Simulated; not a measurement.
# TiMoS4: what a guessed cell relaxes into, part 2 of 3

Aim: relax a trial structure of TiMoS4 and see where it ends.

DFT PBE, scalar-relativistic, plane waves, PAW.

**3. Coarse relaxation**

File input.yaml:

```yaml
crystal:
  lattice:
    - [0.0, 4.14607152, 4.14607152]
    - [4.14607152, 0.0, 4.14607152]
    - [4.14607152, 4.14607152, 0.0]
  atoms:
    - { symbol: Ti, position: [0.0, 0.0, 0.0], spin: 1.0 }
    - { symbol: Mo, position: [0.75, 0.75, 0.75], spin: 1.0 }
    - { symbol: S, position: [0.87513903, 0.37495366, 0.37495366] }
    - { symbol: S, position: [0.37495366, 0.37495366, 0.37495366] }
    - { symbol: S, position: [0.37495366, 0.87513903, 0.37495366] }
    - { symbol: S, position: [0.37495366, 0.37495366, 0.87513903] }
basis:
  ecutwfc: 420
kpoints:
  mp_grid: { grid: [4, 4, 4] }
hamiltonian:
  xc: pbe
scf:
  occupations: { method: gaussian, width: 0.1 }
  lower_state_search: "off"
output:
  forces: true
  stress: true
  eigenvalues: true
  populations: true
magnetization:
  spin_polarized: true
relax:
  adjacent_minimum: "off"
  f_tol: 0.04
  max_steps: 70
  cell: { stress_tol: 0.4 }
```

The run is started by

```bash
$ dft run input.yaml --threads 1 --pin off --max-ram 2560MiB --backend cpu --events-out ev --progress --plain --runs-dir out
```

Output:

```text
Warning: RAYON_NUM_THREADS=1 ignored (pool sized by the plan → 1); use --threads N
Engine: dft, aarch64-unknown-linux-gnu
Pseudopotentials: kind: paw
Pseudopotential: Ti, paw, valence charge 12, recommended cutoff 420 eV (normal), Ti.paw
Pseudopotential: Mo, paw, valence charge 14, recommended cutoff 420 eV (normal), Mo.paw
Pseudopotential: S, paw, valence charge 6, recommended cutoff 420 eV (normal), S.paw
Functional definition: PBE
  parameter kappa = 0.804
  parameter beta = 0.06672455060314922
  exchange = pbe_x(kappa = kappa, mu = beta*pi^2/3)
  correlation = pbe_c(beta = beta)
Crystal: 6 atoms, lattice volume = 142.541 Å³
Basis set: ecut = 420 eV, 2733 PW (Γ), exchange–correlation on 80×80×80 points (8 copies of the dense FFT grid, shifted against one another)
Bands: 32, of which v1, the nominal top of the filled ones, is band 25 counted from 1 (24 counted from 0)
Symmetry: 24 space group operations
Space group: F-43m (ITA 216), of the structure as read, at distance tolerance 5.2e-5 Å
Magnetic group: BNS 216.74 (UNI 1576), of the structure as read, at distance tolerance 5.2e-5 Å
k-points: 8 of 64 (time reversal used)
Non-local potential: Ti, projectors of the file, l = 0: 3, l = 1: 2, l = 2: 3, l = 3: 1
Non-local potential: Mo, projectors of the file, l = 0: 3, l = 1: 2, l = 2: 2, l = 3: 1
Non-local potential: S, projectors of the file, l = 0: 2, l = 1: 2, l = 2: 2
PAW form: soft (Blöchl's): semilocal exchange-correlation on the pseudo side does not see the compensation charge
PAW one-centre angular grid: Ti, 590 points (default); XC on 64 Gauss nodes
PAW one-centre angular grid: Mo, 590 points (default); XC on 64 Gauss nodes
PAW one-centre angular grid: S, 110 points (default); XC on 64 Gauss nodes
Initial density: superposition of atomic densities (chi_scale 0.1, normalization cell, long waves kept (reshape's long-wave potential 0.01 eV rms))
Starting moments: Σ|m| = 2 μB on 2 of 6 sites
Initial wavefunctions: pseudopotential atomic-orbital guess
Functional: x = pbe(κ = 0.804, μ = 0.2195149727645171), c = pbe(β = 0.06672455060314922)
SCF iter   1: F=—  HF=-11067.955238 eV  |F-HF|=—  |Δ(HF+E_count)|=         —  Δρ=1.60e-1 (↑1.60e-1 ↓1.47e-1)  dr2=3.03e2  dr2_m=4.35e-1  M=1.258 μB ∫|m|=1.259 μB  β_m=0.30  ethr=3.10e-3  ⟨swp⟩=5.2  Hψ=1943  notcnv=0
preconditioner: auto → Kerker (q_TF=auto, 2.291 Å⁻¹)  [metal: Δε(μ)=0.027 eV  Ē_g=5.671 eV  σ=0.100 eV  W_gap=0.15  n_scr=26 (ndim 8)  ℏωp=18.1 eV  f_vac=0.000  D(μ)=11.60/eV (n_scr^D=136)]
spin=Collinear: Kerker preconditioning applied to the charge; magnetization (m = ρ↑ − ρ↓) channel mixes plain (no charge-response kernel on spin).
SCF iter   2: F=—  HF=-11068.435452 eV  |F-HF|=—  |Δ(HF+E_count)|=   4.80e-1  Δρ=1.03e-1 (↑1.03e-1 ↓5.95e-2)  dr2=6.78e1  dr2_m=6.96e-1  M=1.605 μB ∫|m|=1.611 μB  β_m=0.30  ethr=3.10e-3  ⟨swp⟩=4.6  Hψ=1585  notcnv=0  defer=21
SCF iter   3: F=—  HF=-11060.669576 eV  |F-HF|=—  |Δ(HF+E_count)|=    7.77e0  Δρ=7.22e-2 (↑7.22e-2 ↓4.79e-2)  dr2=3.86e1  dr2_m=4.65e-1  M=2.154 μB ∫|m|=2.154 μB  β_m=0.30  ethr=3.10e-3  ⟨swp⟩=4.1  Hψ=1153  notcnv=0  defer=16
SCF iter   4: F=—  HF=-11059.689189 eV  |F-HF|=—  |Δ(HF+E_count)|=   9.80e-1  Δρ=6.62e-2 (↑6.62e-2 ↓4.85e-2)  dr2=3.43e1  dr2_m=4.47e-1  M=2.681 μB ∫|m|=2.683 μB  β_m=0.30  ethr=3.10e-3  ⟨swp⟩=3.1  Hψ=695  notcnv=0  defer=13
SCF iter   5: F=—  HF=-11054.543098 eV  |F-HF|=—  |Δ(HF+E_count)|=    5.15e0  Δρ=2.15e-2 (↑1.35e-2 ↓2.15e-2)  dr2=4.16e0  dr2_m=3.60e-2  M=2.410 μB ∫|m|=2.423 μB  β_m=0.30  ethr=3.10e-3  ⟨swp⟩=3.9  Hψ=1705  notcnv=0  defer=12
SCF iter   6: F=—  HF=-11063.705847 eV  |F-HF|=—  |Δ(HF+E_count)|=    9.16e0  Δρ=1.74e-1 (↑1.64e-1 ↓1.74e-1)  dr2=3.31e2  dr2_m=1.29e-1  M=1.106 μB ∫|m|=1.547 μB  β_m=0.30  ethr=3.10e-3  ⟨swp⟩=3.9  Hψ=1702  notcnv=0  defer=7
SCF iter   7: F=—  HF=-11057.793481 eV  |F-HF|=—  |Δ(HF+E_count)|=    5.91e0  Δρ=6.46e-2 (↑6.46e-2 ↓4.45e-2)  dr2=3.93e1  dr2_m=2.20e-1  M=2.537 μB ∫|m|=2.541 μB  β_m=0.30  ethr=3.10e-3  ⟨swp⟩=5.0  Hψ=1312  notcnv=0  defer=22
SCF iter   8: F=—  HF=-11055.661382 eV  |F-HF|=—  |Δ(HF+E_count)|=    2.13e0  Δρ=4.90e-2 (↑4.90e-2 ↓3.23e-2)  dr2=1.79e1  dr2_m=3.74e-1  M=3.083 μB ∫|m|=3.098 μB  β_m=0.30  ethr=3.10e-3  ⟨swp⟩=3.6  Hψ=825  notcnv=0  defer=12
SCF iter   9: F=—  HF=-11055.055841 eV  |F-HF|=—  |Δ(HF+E_count)|=   6.06e-1  Δρ=3.56e-2 (↑3.56e-2 ↓2.84e-2)  dr2=9.73e0  dr2_m=2.86e-1  M=3.352 μB ∫|m|=3.367 μB  β_m=0.30  ethr=3.10e-3  ⟨swp⟩=4.1  Hψ=929  notcnv=0  defer=12
SCF iter  10: F=—  HF=-11054.678557 eV  |F-HF|=—  |Δ(HF+E_count)|=   3.77e-1  Δρ=2.30e-2 (↑2.30e-2 ↓1.14e-2)  dr2=1.69e0  dr2_m=2.21e-1  M=3.238 μB ∫|m|=3.573 μB  β_m=0.30  ethr=3.10e-3  ⟨swp⟩=3.2  Hψ=823  notcnv=0  defer=14
SCF iter  11: F=—  HF=-11054.711067 eV  |F-HF|=—  |Δ(HF+E_count)|=   3.25e-2  Δρ=1.86e-2 (↑7.22e-3 ↓1.86e-2)  dr2=6.46e-1  dr2_m=1.91e-1  M=2.838 μB ∫|m|=3.693 μB  β_m=0.30  ethr=3.10e-3  ⟨swp⟩=2.9  Hψ=747  notcnv=0  defer=13
SCF iter  12: F=—  HF=-11055.100874 eV  |F-HF|=—  |Δ(HF+E_count)|=   3.90e-1  Δρ=3.26e-2 (↑3.26e-2 ↓2.25e-2)  dr2=7.45e0  dr2_m=2.32e-1  M=3.772 μB ∫|m|=4.176 μB  β_m=1.00  ethr=1.29e-3  ⟨swp⟩=3.9  Hψ=883  notcnv=0  defer=12
SCF iter  13: F=—  HF=-11054.915948 eV  |F-HF|=—  |Δ(HF+E_count)|=   1.85e-1  Δρ=1.48e-2 (↑1.48e-2 ↓7.22e-3)  dr2=3.48e-1  dr2_m=1.43e-1  M=3.502 μB ∫|m|=4.785 μB  β_m=1.00  ethr=1.29e-3  ⟨swp⟩=3.4  Hψ=870  notcnv=0  defer=11
SCF iter  14: F=—  HF=-11055.012541 eV  |F-HF|=—  |Δ(HF+E_count)|=   9.66e-2  Δρ=1.87e-2 (↑8.00e-3 ↓1.87e-2)  dr2=4.16e-1  dr2_m=2.24e-1  M=2.709 μB ∫|m|=5.266 μB  β_m=1.00  ethr=6.97e-4  ⟨swp⟩=3.1  Hψ=698  notcnv=0  defer=11
SCF iter  15: F=—  HF=-11055.083117 eV  |F-HF|=—  |Δ(HF+E_count)|=   7.06e-2  Δρ=1.34e-2 (↑3.03e-3 ↓1.34e-2)  dr2=4.01e-1  dr2_m=7.64e-2  M=2.312 μB ∫|m|=5.621 μB  β_m=0.30  ethr=6.97e-4  ⟨swp⟩=3.2  Hψ=760  notcnv=0  defer=12
Mixer restart at iter 15: flushing history
spin-set hold released at iteration 15 (site moments' squared step at or under half its running peak, from the soft ceiling on): the magnetisation degrees of freedom join the quasi-Newton model from the next iteration; the mixer history was flushed
SCF iter  16: F=—  HF=-11055.180324 eV  |F-HF|=—  |Δ(HF+E_count)|=   9.72e-2  Δρ=7.30e-3 (↑7.30e-3 ↓7.23e-3)  dr2=5.28e-1  dr2_m=1.10e-2  M=2.871 μB ∫|m|=5.589 μB  β_m=0.28  ethr=6.97e-4  ⟨swp⟩=2.9  Hψ=757  notcnv=0  defer=14
SCF iter  17: F=—  HF=-11055.199031 eV  |F-HF|=—  |Δ(HF+E_count)|=   1.87e-2  Δρ=1.32e-2 (↑3.41e-3 ↓1.32e-2)  dr2=3.60e-1  dr2_m=7.88e-2  M=2.215 μB ∫|m|=5.738 μB  β_m=0.13  ethr=6.97e-4  ⟨swp⟩=2.8  Hψ=725  notcnv=0  defer=14
SCF iter  18: F=—  HF=-11055.230903 eV  |F-HF|=—  |Δ(HF+E_count)|=   3.19e-2  Δρ=5.20e-3 (↑3.09e-3 ↓5.20e-3)  dr2=1.51e-2  dr2_m=2.08e-2  M=2.394 μB ∫|m|=5.768 μB  β_m=0.27  ethr=6.97e-4  ⟨swp⟩=3.0  Hψ=683  notcnv=0  defer=14
SCF iter  19: F=—  HF=-11055.267428 eV  |F-HF|=—  |Δ(HF+E_count)|=   3.65e-2  Δρ=2.15e-3 (↑1.33e-3 ↓2.15e-3)  dr2=2.98e-3  dr2_m=3.59e-3  M=2.345 μB ∫|m|=5.895 μB  β_m=0.43  ethr=3.02e-5  ⟨swp⟩=2.9  Hψ=1051  notcnv=0  defer=14
SCF iter  20: F=—  HF=-11055.269886 eV  |F-HF|=—  |Δ(HF+E_count)|=   2.46e-3  Δρ=4.65e-4 (↑4.65e-4 ↓4.21e-4)  dr2=1.47e-3  dr2_m=6.38e-5  M=2.360 μB ∫|m|=5.928 μB  β_m=0.57  ethr=5.96e-6  ⟨swp⟩=2.2  Hψ=872  notcnv=0  defer=14
SCF iter  21: F=—  HF=-11055.270031 eV  |F-HF|=—  |Δ(HF+E_count)|=   1.46e-4  Δρ=2.09e-4 (↑2.02e-4 ↓2.09e-4)  dr2=3.25e-4  dr2_m=1.62e-5  M=2.350 μB ∫|m|=5.941 μB  β_m=0.78  ethr=2.93e-6  ⟨swp⟩=1.5  Hψ=552  notcnv=0  defer=15
SCF iter  22: F=—  HF=-11055.270074 eV  |F-HF|=—  |Δ(HF+E_count)|=   4.25e-5  Δρ=8.76e-5 (↑3.97e-5 ↓8.76e-5)  dr2=1.27e-5  dr2_m=4.61e-6  M=2.341 μB ∫|m|=5.951 μB  β_m=0.79  ethr=6.51e-7  ⟨swp⟩=3.0  Hψ=754  notcnv=0  defer=16
SCF iter  23: F=—  HF=-11055.270078 eV  |F-HF|=—  |Δ(HF+E_count)|=   4.28e-6  Δρ=1.95e-5 (↑1.01e-5 ↓1.95e-5)  dr2=1.53e-6  dr2_m=1.10e-7  M=2.339 μB ∫|m|=5.951 μB  β_m=0.90  ethr=2.55e-8  ⟨swp⟩=2.1  Hψ=656  notcnv=0  defer=15
SCF iter  24: F=—  HF=-11055.270078 eV  |F-HF|=—  |Δ(HF+E_count)|=   5.31e-8  Δρ=7.04e-6 (↑2.24e-6 ↓7.04e-6)  dr2=2.13e-7  dr2_m=1.51e-8  M=2.340 μB ∫|m|=5.951 μB  β_m=0.95  ethr=3.05e-9  ⟨swp⟩=1.6  Hψ=529  notcnv=0  defer=15
SCF iter  25: F=-11055.270078 eV  HF=-11055.270078 eV  |F-HF|=4.98e-8  |Δ(HF+E_count)|=  7.39e-10  Δρ=2.77e-6 (↑1.55e-6 ↓2.77e-6)  dr2=5.37e-8  dr2_m=1.38e-9  M=2.340 μB ∫|m|=5.951 μB  ethr=2.00e-10  ⟨swp⟩=8.6  Hψ=1995  notcnv=0
SCF 1 converged in 25 iterations: F = -11055.270078 eV  dr2 = 5.37e-8
relax step   1: F+E_penalty+E_count = -11055.27007794 eV  Δ(F+E_penalty+E_count) = +0.000e0 eV  max|allowed force component| = 1.666e-3 eV/Å  Δτ_max = 0.0000 Å  P = -11.457 GPa  Ω = 142.541 Å³  (25 SCF iters, dr2 threshold 1.00e-7 eV, accepted)
[... from here on, the SCF cycles and remarks between the steps are left out ...]
relax step   2: F+E_penalty+E_count = -11056.59990222 eV  Δ(F+E_penalty+E_count) = -1.330e0 eV  max|allowed force component| = 6.189e-3 eV/Å  Δτ_max = 0.0000 Å  P = -9.722 GPa  Ω = 122.694 Å³  energy of the carried Pulay correction = +1.533e-3 eV  (14 SCF iters, dr2 threshold 6.00e-7 eV, accepted)
relax step   3: F+E_penalty+E_count = -11057.57009352 eV  Δ(F+E_penalty+E_count) = -9.702e-1 eV  max|allowed force component| = 3.946e-2 eV/Å  Δτ_max = 0.0046 Å  P = -7.415 GPa  Ω = 104.469 Å³  energy of the carried Pulay correction = +3.158e-3 eV  (14 SCF iters, dr2 threshold 6.00e-7 eV, accepted)
relax step   4: F+E_penalty+E_count = -11057.88910896 eV  Δ(F+E_penalty+E_count) = -3.190e-1 eV  max|allowed force component| = 3.231e-1 eV/Å  Δτ_max = 0.0312 Å  P = +3.736 GPa  Ω = 88.355 Å³  energy of the carried Pulay correction = +4.809e-3 eV  (16 SCF iters, dr2 threshold 6.00e-7 eV, accepted)
relax step   5: F+E_penalty+E_count = -11057.74271176 eV  Δ(F+E_penalty+E_count) = +1.464e-1 eV  max|allowed force component| = 8.816e-1 eV/Å  Δτ_max = 0.0995 Å  P = +1.566 GPa  Ω = 91.047 Å³  energy of the carried Pulay correction = +4.517e-3 eV  (14 SCF iters, dr2 threshold 6.00e-7 eV, rejected (line search))
relax step   6: F+E_penalty+E_count = -11057.94612365 eV  Δ(F+E_penalty+E_count) = -5.701e-2 eV  max|allowed force component| = 2.048e-2 eV/Å  Δτ_max = 0.0259 Å  P = -0.561 GPa  Ω = 92.183 Å³  energy of the carried Pulay correction = +4.396e-3 eV  (14 SCF iters, accepted)
relax step   7: F+E_penalty+E_count = -11057.94729388 eV  Δ(F+E_penalty+E_count) = -1.170e-3 eV  max|allowed force component| = 6.694e-4 eV/Å  Δτ_max = 0.0019 Å  P = -0.062 GPa  Ω = 91.669 Å³  energy of the carried Pulay correction = +4.451e-3 eV  (13 SCF iters, dr2 threshold 6.00e-7 eV, accepted)
relax step   8: F+E_penalty+E_count = -11057.94447888 eV  Δ(F+E_penalty+E_count) = +2.815e-3 eV  max|allowed force component| = 6.911e-4 eV/Å  Δτ_max = 0.0000 Å  P = -0.068 GPa  Ω = 91.669 Å³  stress off target by 6.83e-2 GPa  SCF on the basis re-selected at this cell (its energy is not comparable with the rows above)  (8 SCF iters)
basis re-selected at this cell: Δ(F+E_penalty+E_count) = +2.815e-3 eV, ΔP = -0.006 GPa vs the last step (what re-selecting the basis moved, of the pressure what is left beyond the Pulay correction that the steps carried, after the strain that the cell walked since its last selection, with what the two solves' SCF thresholds leave and, on support functions, any second-order correction that the steps lacked; it is no measure of the basis error at this ecutwfc). The dense FFT grid was sized anew with the basis: this SCF ran on 36×36×36 points, the steps before it on 40×40×40, so part of this shift can come from that change (see relax.cell in the input reference). This SCF's stress stands 6.83e-2 GPa from its target on what of the cell is left free (relax.cell.stress_tol is 4.00e-1 GPa) and its largest allowed force component is 6.91e-4 eV/Å (relax.f_tol is 4.00e-2 eV/Å): within both
SCF converged after 8 iterations
Magnetization: -0.7061 μB (24.6470 up, 25.3530 down)
Absolute magnetization: 0.7066 μB (∫|ρ↑−ρ↓|, with the PAW one-centre terms)
Spin contamination: 0.0089 ħ² per cell (⟨S²⟩ above its minimum at these occupations)
Per-site moments (μB) at R_I (Å): [(-0.3139688838774558, 1.2238243339724248), (-0.11400820505763198, 1.2242319168488198), (-0.0327688896800772, 1.0419424957465393), (-0.03276888968007737, 1.0419424957465393), (-0.032768889680077413, 1.0419424957465393), (-0.03276888968007722, 1.0419424957465393)]
Free energy (F): -11057.944479 eV
Harris-Foulkes:  -11057.944479 eV  (|F-HF|=1.27e-10)
Internal energy: -11057.903554 eV  (E = F + TS)
E sigma→0 (E₀):  -11057.924017 eV
Entropy (-TS):   -0.040925 eV (-6.821 meV/atom)
Fermi energy:    13.548273 eV
--- Per-component energies (eV) ---
  E_band       = -182.214104
  E_kinetic    = 1139.352733
  E_local      = -2137.569658  (includes V_loc(G=0)·N_el)
  E_nonlocal   = 272.917339
  E_hartree    = 788.877357
  E_xc         = -667.909507
  E_vxc        = -699.210732  (∫ρ·V_xc dr)
  E_paw        = -6650.322519  (= ΣΔE_a)
  E_vpaw       = -335.458708  (= ΣTr[D̂ρ^β])
  E_aug_tail   = 0.000171  (compensation charges beyond the density's cutoff)
  E_ewald      = -3803.249471
  E_smearing   = -0.040925  (= −TS)
  E_closure    = 0.000000  (closes the sum)
  Σ components = -11057.944479   (vs F -11057.944479, Δ=0.00e0)
--- Forces (eV/Å), atoms counted from 1 ---
  atom   1  Ti    -0.00000000     0.00000000     0.00000000
  atom   2  Mo     0.00000000    -0.00000000     0.00000000
  atom   3  S      0.00069107    -0.00069107    -0.00069107
  atom   4  S      0.00069107     0.00069107     0.00069107
  atom   5  S     -0.00069107     0.00069107    -0.00069107
  atom   6  S     -0.00069107    -0.00069107     0.00069107
  max |Σ_I F_I| component: 1.50e-16 eV/Å
--- Stress (GPa, compression-positive) ---
       -0.068328       0.000000       0.000000
        0.000000      -0.068328      -0.000000
        0.000000       0.000000      -0.068328
  P = ⅓ Tr σ = -0.0683 GPa (-0.683 kbar)
--- Band table (eV; the first three rows and the last of 16) ---
  k-point 0 ↑: bands = ["-47.4995", "-43.8302", "-21.5797", "-21.5797", "-21.5797", "-20.0839", "-20.0839", "-20.0839", "-4.3904", "1.1342", "1.1342", "1.1342", "3.4920", "6.1218", "6.1218", "6.1218", "7.3309", "7.3309", "11.9549", "12.9453", "12.9453", "12.9453", "14.5906", "14.5906", "14.7358", "14.7358", "14.7358", "15.2152", "15.2152", "15.2152", "15.4657", "15.4657"]
[... 3 lines left out ...]
--- Relaxed structure (7 steps of the walk, 6 accepted, 1 SCFs on fresh bases) ---
  F+E_penalty+E_count = -11057.94447888 eV   max|allowed force component| = 6.911e-4 eV/Å   (the final SCF, on the basis selected at the relaxed cell)
  cell:  # Å, volume = 91.6690 Å³
    - [-2.9708090840968336e-32, 3.578746203250119, 3.578746203250119]
    - [3.578746203250119, -2.1197795213614e-32, 3.578746203250119]
    - [3.578746203250119, 3.578746203250119, -1.7732942488702905e-32]
  atoms:
    - { symbol: Ti, position: [-3.6627175748021903e-19, -8.726917490209186e-20, -1.7331256350045253e-20] }
    - { symbol: Mo, position: [0.7499999999999999, 0.7499999999999999, 0.7499999999999999] }
    - { symbol: S, position: [0.8756867819544256, 0.3747710726818581, 0.37477107268185816] }
    - { symbol: S, position: [0.3747710726818581, 0.3747710726818581, 0.3747710726818581] }
    - { symbol: S, position: [0.3747710726818581, 0.8756867819544256, 0.37477107268185816] }
    - { symbol: S, position: [0.3747710726818581, 0.3747710726818581, 0.8756867819544256] }
--- Löwdin populations: 6 sites ---
  site symbol       q [e]    m [muB]
     0     Ti     11.4085    -0.3813
     1     Mo     13.9464    -0.1368
     2      S      5.9740    -0.0366
     3      S      5.9740    -0.0366
     4      S      5.9740    -0.0366
     5      S      5.9740    -0.0366
  spilling = 0.014985 (of n_electrons = 50.000000)
```

It took 89 s on 1 thread of Arm Neoverse V1, shared host; peak memory 0.41 GiB.

Relaxation path:

| step | E - E(step 1) (eV/cell) | largest force component (eV/Å) | pressure (GPa) | volume (Å³) |
| --- | --- | --- | --- | --- |
| 1 | 0.0000 | 0.0017 | -11.46 | 142.54 |
| 2 | -1.3298 | 0.0062 | -9.72 | 122.69 |
| 3 | -2.3000 | 0.0395 | -7.42 | 104.47 |
| 4 | -2.6190 | 0.3231 | 3.74 | 88.35 |
| 5 | -2.4726 | 0.8816 | 1.57 | 91.05 |
| 6 | -2.6760 | 0.0205 | -0.56 | 92.18 |
| 7 | -2.6772 | 0.0007 | -0.06 | 91.67 |
| 8 | -2.6744 | 0.0007 | -0.07 | 91.67 |

Step 1 is the start. Step 8 repeats the geometry before it on a plane-wave basis chosen anew for that cell, so its energy need not be comparable with the rows above. Step 5 was tried and not accepted.

Lengths and angles in the start's conventional setting:

|  | before | after | change |
| --- | --- | --- | --- |
| a (Å) | 8.292 | 7.157 | -13.7 % |
| b (Å) | 8.292 | 7.157 | -13.7 % |
| c (Å) | 8.292 | 7.157 | -13.7 % |
| volume (Å³/atom) | 23.76 | 15.28 | -35.7 % |
| shortest distance (Å) | 2.931 | 2.526 | -13.8 % |
| space group (0.01 Å) | F-43m | F-43m | same |

Forces and stress were held to the start's 24 operations: a distortion of lower symmetry was not tested.

Site by site:

```
atom  moment in the atom's sphere (μB)  Löwdin electrons
 Ti1                             -0.31             11.41
 Mo2                             -0.11             13.95
  S3                             -0.03              5.97
  S4                             -0.03              5.97
  S5                             -0.03              5.97
  S6                             -0.03              5.97
```

The Löwdin counts miss 0.75 of the 50 electrons, which the atomic orbitals do not span, so they are no charges.

(Continued in part 3 of 3.)
